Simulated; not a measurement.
# Ba2CuHgO4 (P4/mmm): relaxation of the ions in Python

Where do the atoms of Ba2CuHgO4 (P4/mmm) settle in the given cell? Aim: a relaxation of the ions, for Ba2CuHgO4 (P4/mmm), run from a script.

Program: the Python package of the program. Level of theory: DFT PBEsol, plane waves, PAW. These are calculated values, not measurements.

### 1 The structure

It takes space group P4/mmm (No. 123, tetragonal). Conventional cell: a = 3.934 Å, b = 3.934 Å, c = 9.828 Å, α = 90.00°, β = 90.00°, γ = 90.00°. Around Ba (site symmetry 4mm) lie 8 O at 2.75 to 2.95 Å. Around Cu (site symmetry 4/mmm) lie 4 O at 1.97 Å. Around Hg (site symmetry 4/mmm) lie 2 O at 2.01 Å. Around O (site symmetry 4mm) lie 1 Hg at 2.01 Å. Around O (site symmetry mmm) lie 2 Cu at 1.97 Å and 4 Ba at 2.75 Å.

The script holds or builds the structure itself.

### 2 The code

Input file relax_ba2cuhgo4.py:

```python
# -*- coding: utf-8 -*-
"""Ionic relaxation of Ba2CuHgO4."""

from pathlib import Path
import warnings

import dft as az
import matplotlib.pyplot as plt
import numpy as np
from pymatgen.core import Lattice, Structure
from pymatgen.io.ase import AseAtomsAdaptor


def main():
    warnings.simplefilter("ignore", az.DeckWarning)

    pmg_structure = Structure(
        Lattice([(3.933714, 0.0, 0.0), (0.0, 3.933714, 0.0), (0.0, 0.0, 9.827602)]),
        ["Ba", "Ba", "Cu", "Hg", "O", "O", "O", "O"],
        [
            (0.5, 0.5, 0.695597),
            (0.5, 0.5, 0.304403),
            (0.0, 0.0, 0.5),
            (0.0, 0.0, 0.0),
            (0.0, 0.0, 0.794971),
            (0.0, 0.0, 0.205029),
            (0.0, 0.5, 0.5),
            (0.5, 0.0, 0.5),
        ],
    )
    xtal = az.Crystal.from_ase(AseAtomsAdaptor.get_atoms(pmg_structure))

    setup = xtal.calculation()
    setup = setup.functional(az.Functional.PBESOL)
    setup = setup.pseudopotentials("paw")
    setup = setup.basis(19 * az.Ha).kpoints(7, 7, 3)
    setup = setup.occupations("methfessel_paxton", width=100 * az.meV)
    setup = setup.relax().density_of_states(method="smearing", broadening_width=0.2, nscf_kmesh_spacing=0.2)
    setup = setup.band_table().density()
    setup = setup.electron_localization_function()
    setup = setup.output_files(volumetric_format="npy")
    steps = []


    def collect(event):
        if event["event"] == "relax_step":
            steps.append(event["data"])


    outcome = setup.session().plan().execute(on_event=collect)
    rep = outcome.report
    print("step   energy (eV)     max comp. (eV/A)  SCF")
    for s in steps:
        print(f"{s['step']:4d} {s['lagrangian_ev']:15.5f} {s['allowed_force_max_ev_ang']:12.4f} {s['n_scf']:5d}")

    first, last = steps[0], steps[-1]
    symbols = [site.symbol for site in outcome.lattice.sites]
    print(f"energy gained {first['lagrangian_ev'] - last['lagrangian_ev']:.4f} eV in {len(steps) - 1} steps")

    fig, (top, bottom) = plt.subplots(2, 1, sharex=True, figsize=(4.5, 4))
    top.plot([s["lagrangian_ev"] - last["lagrangian_ev"] for s in steps], "o-")
    top.set_ylabel("E - E(final) (eV)")
    bottom.semilogy([max(s["allowed_force_max_ev_ang"], 1e-6) for s in steps], "s-")
    bottom.set(xlabel="step", ylabel="largest force (eV/A)")
    fig.tight_layout()
    fig.savefig("relax.png", dpi=100)

    print("atom   start x y z (A)              end x y z (A)")
    for symbol, a, b in zip(symbols, first["positions_ang"], last["positions_ang"]):
        print(f"{symbol:3s}", " ".join(f"{v:8.4f}" for v in a), "  ", " ".join(f"{v:8.4f}" for v in b))

    moved = np.linalg.norm(np.array(last["positions_ang"]) - np.array(first["positions_ang"]), axis=1)
    print("displacement by atom (A):", " ".join(f"{s}:{d:.3f}" for s, d in zip(symbols, moved)))

    print("relaxed fractional positions")
    for site in outcome.lattice.sites:
        print(f"  {site.symbol:2s}", " ".join(f"{v % 1:8.5f}" for v in np.round(site.position_frac, 5)))

    print(f"free energy      {rep['free_energy_ev']:.5f} eV")
    print(f"per atom         {rep['free_energy_ev'] / len(outcome.lattice.sites):.5f} eV")
    print(f"SCF iterations   {rep['n_iterations']}  (converged: {rep['converged']})")

    dos = outcome.density_of_states()
    energy = np.asarray(dos.energies_ev) - dos.fermi_ev
    top = min(levels[-1] for levels in rep["eigenvalues_ev"]) - dos.fermi_ev  # the computed bands end here
    for spin, channel in enumerate(dos.channels):
        g = np.asarray(channel.g_bin_mean_per_ev)
        peak = np.where(np.abs(energy) < 8, g, 0).argmax()
        print(f"channel {spin}: g(E_F) = {np.interp(0.0, energy, g):.3f} states/eV, highest peak within 8 eV {g[peak]:.2f} at {energy[peak]:.2f} eV")
    grid = np.arange(-8, min(6, top), 0.5)
    columns = [grid] + [np.interp(grid, energy, ch.g_bin_mean_per_ev) for ch in dos.channels]
    np.savetxt("dos_ba2cuhgo4.dat", np.column_stack(columns), fmt="%.3f", header="E-EF (eV), states/eV by channel")

    # ELF is 0.5 in a uniform gas and nears 1 where pairs localise
    folder = Path(outcome.write_results("elf"))
    elf = np.load(folder / "elf.npy")
    peak = np.unravel_index(elf.argmax(), elf.shape)
    print(f"largest ELF {elf.max():.3f} at grid fractions", np.round(np.array(peak) / elf.shape, 3))
    for level in (0.2, 0.5, 0.7, 0.8, 0.9):
        print(f"share of the cell with ELF over {level}: {np.mean(elf > level):.3f}")


if __name__ == "__main__":
    main()
```

### 3 The input behind the calls

The package turns the script's settings into the engine's input:

```yaml
crystal:
  lattice:
    - [3.933714, 0.0, 0.0]
    - [0.0, 3.933714, 0.0]
    - [0.0, 0.0, 9.827602]
  atoms:
    - { symbol: Ba, position: [0.5, 0.5, 0.695597] }
    - { symbol: Ba, position: [0.5, 0.5, 0.304403] }
    - { symbol: Cu, position: [0.0, 0.0, 0.5] }
    - { symbol: Hg, position: [0.0, 0.0, 0.0] }
    - { symbol: O, position: [0.0, 0.0, 0.794971] }
    - { symbol: O, position: [0.0, 0.0, 0.20502900000000002] }
    - { symbol: O, position: [0.0, 0.5, 0.5] }
    - { symbol: O, position: [0.5, 0.0, 0.5] }
basis:
  ecutwfc: 517.016338673772
kpoints:
  mp_grid:
    grid: [7, 7, 3]
hamiltonian:
  xc: pbesol
  pseudopotentials:
    kind: paw
scf:
  occupations:
    method: methfessel_paxton
    width: 0.1
relax: {}
output:
  write_density: true
  volumetric_format: npy
  elf: true
  dos:
    method:
      smearing:
        sigma: 0.2
    nscf_kmesh:
      kspacing: 0.2
  eigenvalues: true
```

### 4 Running it

Run with:

```console
$ python relax_ba2cuhgo4.py
```

Log:

```text
step   energy (eV)     max comp. (eV/A)  SCF
   1    -34228.58308       0.5215     9
   2    -34228.25521       2.2265    11
   3    -34228.60693       0.1575    10
   4    -34228.60908       0.0174     7
   5    -34228.60912       0.0009     6
energy gained 0.0260 eV in 4 steps
atom   start x y z (A)              end x y z (A)
Ba    1.9669   1.9669   6.8361      1.9669   1.9669   6.8079
Ba    1.9669   1.9669   2.9916      1.9669   1.9669   3.0197
Cu    0.0000   0.0000   4.9138      0.0000   0.0000   4.9138
Hg    0.0000   0.0000   0.0000     -0.0000   0.0000   0.0000
O     0.0000   0.0000   7.8127     -0.0000  -0.0000   7.8415
O     0.0000   0.0000   2.0149     -0.0000   0.0000   1.9861
O     0.0000   1.9669   4.9138      0.0000   1.9669   4.9138
O     1.9669   0.0000   4.9138      1.9669  -0.0000   4.9138
displacement by atom (A): Ba:0.028 Ba:0.028 Cu:0.000 Hg:0.000 O:0.029 O:0.029 O:0.000 O:0.000
relaxed fractional positions
  Ba  0.50000  0.50000  0.69273
  Ba  0.50000  0.50000  0.30727
  Cu  0.00000  0.00000  0.50000
  Hg  0.00000  0.00000  0.00000
  O   0.00000  0.00000  0.79791
  O   0.00000  0.00000  0.20209
  O   0.00000  0.50000  0.50000
  O   0.50000  0.00000  0.50000
free energy      -34228.60912 eV
per atom         -4278.57614 eV
SCF iterations   6  (converged: True)
channel 0: g(E_F) = 1.319 states/eV, highest peak within 8 eV 13.83 at -1.71 eV
largest ELF 0.924 at grid fractions [0.    0.    0.507]
share of the cell with ELF over 0.2: 0.460
share of the cell with ELF over 0.5: 0.233
share of the cell with ELF over 0.7: 0.148
share of the cell with ELF over 0.8: 0.086
share of the cell with ELF over 0.9: 0.000
```

It took 68 s on 1 thread of Arm Neoverse V2, shared host; peak memory 0.76 GiB.

It wrote dos_ba2cuhgo4.dat:

```text
# E-EF (eV), states/eV by channel
-8.000 0.070
-7.500 7.772
-7.000 9.036
-6.500 1.227
-6.000 0.716
-5.500 1.714
-5.000 2.731
-4.500 2.956
-4.000 4.920
-3.500 7.678
-3.000 5.011
-2.500 8.480
-2.000 7.993
-1.500 10.779
-1.000 6.835
-0.500 2.541
0.000 1.319
0.500 0.364
1.000 1.131
1.500 2.341
2.000 1.356
2.500 1.014
3.000 1.593
3.500 1.881
4.000 1.791
4.500 4.578
5.000 5.029
```

Lines on the test bed's own set-up are left out of the output.

A comment line of the script is reworded here; the code is as run.

### 5 The run's own record

From the engine's report, whether the script printed it or not:

| item | value |
| --- | --- |
| SCF cycles in all | 43 |
| k-points solved | 20 |
| plane waves | 4117 |
| bands | 50 |
| valence electrons | 83 |
| free energy (eV) | -34228.60912 |
| Fermi level (eV) | 8.869 |

### 6 Path of the relaxation

The steps of the relaxation:

| step | E - E(step 1) (eV/cell) | largest force component (eV/Å) |
| --- | --- | --- |
| 1 | 0.0000 | 0.5215 |
| 2 | 0.3279 | 2.2265 |
| 3 | -0.0239 | 0.1575 |
| 4 | -0.0260 | 0.0174 |
| 5 | -0.0260 | 0.0009 |

Step 1 is the start. Step 2 was tried and not accepted.

### 7 Density on the grid

Density in a lattice plane of the grid's cell (edges 3.93 and 9.83 Å, at 0.000 of the third edge), which holds Cu and Hg and O.

Ten even steps from ' ' (0.02 e/Å³) to '@' (69.94 e/Å³):
```
..                  
                    
                    
..                  
                    
                    
                    
                    
..                  
@@::      ..      ::
..                  
                    
                    
                    
                    
..                  
                    
                    
..                  
::..              ..
```
Columns run along the first of these edges and rows up along the second, over one cell in 10 and 20 even steps from the bottom left corner. Atoms in the plane (fractional): Cu at (0.00, 0.50), Hg at (1.00, 0.00), O at (1.00, 0.80), O at (1.00, 0.20), O at (0.50, 0.50).

ELF in the same plane.

Values, 12 rows by 6 columns:
```
0.30 0.26 0.17 0.03 0.17 0.26
0.54 0.76 0.26 0.02 0.26 0.76
0.74 0.79 0.17 0.02 0.17 0.79
0.11 0.07 0.03 0.04 0.03 0.07
0.21 0.14 0.46 0.78 0.46 0.14
0.93 0.19 0.71 0.22 0.71 0.19
0.21 0.14 0.46 0.78 0.46 0.14
0.11 0.07 0.03 0.04 0.03 0.07
0.74 0.79 0.17 0.02 0.17 0.79
0.54 0.76 0.26 0.02 0.26 0.76
0.30 0.26 0.17 0.03 0.17 0.26
0.80 0.48 0.32 0.04 0.32 0.48
```
Columns run along the first of these edges and rows up along the second, over one cell in 6 and 12 even steps from the bottom left corner. Atoms in the plane (fractional): Cu at (0.00, 0.50), Hg at (1.00, 0.00), O at (1.00, 0.80), O at (1.00, 0.20), O at (0.50, 0.50).

Both are smooth fields of the valence electrons: close to the nuclei they are not physical.

Maxima of ELF outside the ion cores: 0.86 beside O, off the lines to its neighbours, 0.6 Å from O; 0.73 in the shell around O, 0.6 Å from O.

### 8 Summary of results

| quantity | value |
| --- | --- |
| free energy | -34228.6091 eV (-4278.5761 eV/atom) |
| moves of the relaxation | 3 |
| energy gained | 3.3 meV/atom |
| last largest force component | 0.0009 eV/Å |
| highest ELF outside the cores | 0.86, beside O, off the lines to its neighbours |

After 3 moves the largest shift is 0.029 Å. Caveats:
- The cell holds an odd number of electrons and is run without spin, so a magnetic state may lie lower.
- For a metal this k-point mesh is coarse: on a finer one energies can move by several to tens of meV an atom and pressures by half a GPa or more, differences at one mesh by less.
- Energies along a relaxation are free energies. A last row that repeats the one before re-solves the same geometry more tightly.
- Without a Hubbard U or exact exchange, semilocal functionals often make such 3d compounds metallic or too weakly gapped.
- Spin-orbit coupling, which matters for elements this heavy, is left out.
- Grid values close to the nuclei reflect the PAW or pseudopotential construction, not the all-electron fields.
- This cell is a computed structure, which may not be the phase found in nature.
- The computed bands are complete only to about 5.4 eV above the Fermi level; beyond that the density of states is undercounted.
